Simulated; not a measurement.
Geometry optimisation, DFT PBE-D3(BJ), scalar-relativistic, plane waves, PAW.

Input:

```yaml
crystal:
  lattice:
    - [-1.361946, 4.8537, 5.357188]
    - [-1.361946, -4.8537, 5.357188]
    - [14.147246, 0.0, -5.357188]
  atoms:
    - { symbol: Ta, position: [0.3254498, 0.5745061, 0.6417025] }
    - { symbol: Ta, position: [0.1724981, 0.4217722, 0.35926] }
    - { symbol: Ta, position: [0.6808549, 0.4261413, 0.3664552] }
    - { symbol: Ta, position: [0.8252474, 0.5769607, 0.6409103] }
    - { symbol: O, position: [0.1772133, 0.57212, 0.4975182] }
    - { symbol: O, position: [0.8181144, 0.4256538, 0.499208] }
    - { symbol: O, position: [0.721488, 0.6658435, 0.3906356] }
    - { symbol: O, position: [0.5821472, 0.5358169, 0.6109843] }
    - { symbol: O, position: [0.2875948, 0.33872, 0.6115354] }
    - { symbol: O, position: [0.4131514, 0.4691878, 0.3925501] }
    - { symbol: O, position: [0.5429802, 0.6138971, 0.7963119] }
    - { symbol: O, position: [0.1303376, 0.207261, 0.197509] }
    - { symbol: O, position: [0.4634951, 0.3869292, 0.1984438] }
    - { symbol: Ta, position: [0.8187207, 0.0737414, 0.6364488] }
    - { symbol: Ta, position: [0.6747906, 0.9238012, 0.36289] }
    - { symbol: Ta, position: [0.169632, 0.9219456, 0.357444] }
    - { symbol: Ta, position: [0.3305951, 0.0773559, 0.6388137] }
    - { symbol: O, position: [0.6794619, 0.0708855, 0.4981452] }
    - { symbol: O, position: [0.3228104, 0.9259556, 0.5032593] }
    - { symbol: O, position: [0.2193156, 0.1644043, 0.3895764] }
    - { symbol: O, position: [0.0863721, 0.0318719, 0.6117467] }
    - { symbol: O, position: [0.7850041, 0.8358731, 0.6146664] }
    - { symbol: O, position: [0.9184661, 0.9740936, 0.392208] }
    - { symbol: O, position: [0.0364383, 0.1120892, 0.7988681] }
    - { symbol: O, position: [0.6407161, 0.7001343, 0.1999276] }
    - { symbol: O, position: [0.9555958, 0.8893493, 0.2006209] }
    - { symbol: O, position: [0.3598227, 0.2912257, 0.7992395] }
    - { symbol: Ta, position: [0.8158293, 0.5773295, 0.1372994] }
    - { symbol: Ta, position: [0.6765451, 0.4192371, 0.8599557] }
    - { symbol: Ta, position: [0.1771918, 0.4224065, 0.8624852] }
    - { symbol: Ta, position: [0.322815, 0.5814909, 0.1369336] }
    - { symbol: O, position: [0.6787877, 0.5724207, 0.0003734] }
    - { symbol: O, position: [0.3304457, 0.4276784, 0.0021418] }
    - { symbol: O, position: [0.2142796, 0.661298, 0.8900021] }
    - { symbol: O, position: [0.0876651, 0.5388001, 0.1098371] }
    - { symbol: O, position: [0.789157, 0.3423127, 0.114586] }
    - { symbol: O, position: [0.9086764, 0.4624174, 0.8886951] }
    - { symbol: O, position: [0.048425, 0.6064392, 0.3007345] }
    - { symbol: O, position: [0.6356899, 0.2101496, 0.6988182] }
    - { symbol: O, position: [0.9570738, 0.3841723, 0.7006152] }
    - { symbol: O, position: [0.3591846, 0.7936184, 0.2978051] }
    - { symbol: Ta, position: [0.3231426, 0.0790452, 0.1375638] }
    - { symbol: Ta, position: [0.1688649, 0.9209201, 0.8604649] }
    - { symbol: Ta, position: [0.6640212, 0.9258522, 0.856525] }
    - { symbol: Ta, position: [0.8315086, 0.0767977, 0.1396599] }
    - { symbol: O, position: [0.1821586, 0.0824526, 0.0050029] }
    - { symbol: O, position: [0.8184294, 0.9222295, -0.0047125] }
    - { symbol: O, position: [0.7162924, 0.1697472, 0.8906564] }
    - { symbol: O, position: [0.5893093, 0.0276002, 0.1128499] }
    - { symbol: O, position: [0.2842044, 0.82432, 0.1100694] }
    - { symbol: O, position: [0.4188414, 0.9653641, 0.8885583] }
    - { symbol: O, position: [0.5403968, 0.1091774, 0.3011218] }
    - { symbol: O, position: [0.1397641, 0.7052105, 0.7017554] }
    - { symbol: O, position: [0.4626291, 0.8890568, 0.7070072] }
    - { symbol: O, position: [0.8642354, 0.2909278, 0.2956436] }
total_charge: -2
basis:
  ecutwfc: 420.0
kpoints:
  mp_grid: { grid: [2, 2, 1] }
hamiltonian:
  xc: pbe
  dispersion: d3bj
  pseudopotentials: { kind: paw, paw: { folder: soft_1 } }
scf:
  occupations: { method: gaussian, width: 0.05 }
  lower_state_search: "off"
relax:
  f_tol: 0.03
  max_steps: 60
  adjacent_minimum: "off"
```

Command:

```bash
$ dft run input.yaml --threads 4 --pin off --max-ram 10240MiB --backend cpu --events-out ev --progress --plain --runs-dir out
```

**Question.** Where does it end, and by what steps?

**Answer.** The run converged. Limits of this set-up: coarse k mesh, no spin, though dangling bonds at a vacancy may carry it, a small cell, in which the defect meets its images, a typed lattice constant that wasn't relaxed here, charged cell in a uniform background, uncorrected. After 9 steps the energy has fallen by 11.581 eV; O36 moved furthest, 0.24 Å. The start is strongly strained (largest force component 10 eV/Å).

```
step  energy less start (eV)  largest force component (eV/Å)  accepted
   0                  0.0000                          10.061       yes
   1                 -9.7378                           2.807       yes
   2                -11.0532                           1.539       yes
   3                -11.3785                           0.579       yes
   4                -11.4333                           0.799       yes
   5                -11.5519                           0.206       yes
   6                -11.5667                           0.209       yes
   7                -11.5759                           0.069       yes
   8                -11.5800                           0.044       yes
   9                -11.5805                           0.027       yes
```

```xyz
55
Lattice="-1.3619 4.8537 5.3572 -1.3619 -4.8537 5.3572 14.1472 0.0000 -5.3572" Properties=species:S:1:pos:R:3
Ta 7.799 -1.235 1.430
Ta 4.276 -1.215 1.264
Ta 3.637 1.285 3.925
Ta 7.168 1.218 4.166
O 6.038 -1.962 1.359
O 5.386 1.999 4.112
O 3.612 0.264 5.492
O 7.207 0.260 2.580
O 7.811 -0.258 -0.147
O 4.315 -0.231 2.833
O 9.668 -0.334 1.983
O 2.449 -0.334 0.698
O 1.786 0.356 3.384
Ta 7.801 3.594 1.471
Ta 2.935 -1.232 6.579
Ta 3.613 -3.623 3.918
Ta 8.481 1.260 -1.237
O 6.046 2.846 1.353
O 5.366 -2.852 4.011
O 4.968 0.271 0.151
O 8.499 0.256 -2.814
O 6.532 -0.303 5.222
O 2.920 -0.254 8.172
O 11.023 -0.384 -3.406
O 1.089 -0.333 6.078
O 0.396 0.352 8.739
O 10.340 0.350 -0.708
Ta 0.049 1.199 6.798
Ta 10.676 1.198 1.238
Ta 11.378 -1.158 -1.474
Ta 0.754 -1.172 4.128
O -1.706 0.450 6.677
O -1.015 -0.434 4.020
O 11.357 -2.229 0.070
O 0.747 -2.160 2.551
O 0.046 2.184 5.215
O 10.705 2.168 2.810
O 3.252 -2.754 1.982
O 8.836 2.054 0.708
O 8.190 2.743 3.377
O 2.574 -2.084 4.649
Ta 1.407 1.193 1.451
Ta 10.684 -3.715 1.132
Ta 10.046 -1.264 3.859
Ta 0.731 3.674 4.117
O -0.341 0.414 1.281
O -2.397 -0.417 9.365
O 11.323 2.741 0.148
O 0.708 2.689 2.537
O 0.068 -2.672 5.237
O 10.598 -2.721 2.783
O 3.264 2.088 1.983
O 8.829 -2.756 0.746
O 8.137 -2.066 3.403
O 2.573 2.798 4.662
```

Whether the end is a true minimum wasn't checked by a vibrational analysis.

Time of the run: 2 min on 4 threads of AMD EPYC 7B13 (Zen 3), on a shared host, peak memory 3.3 GiB.
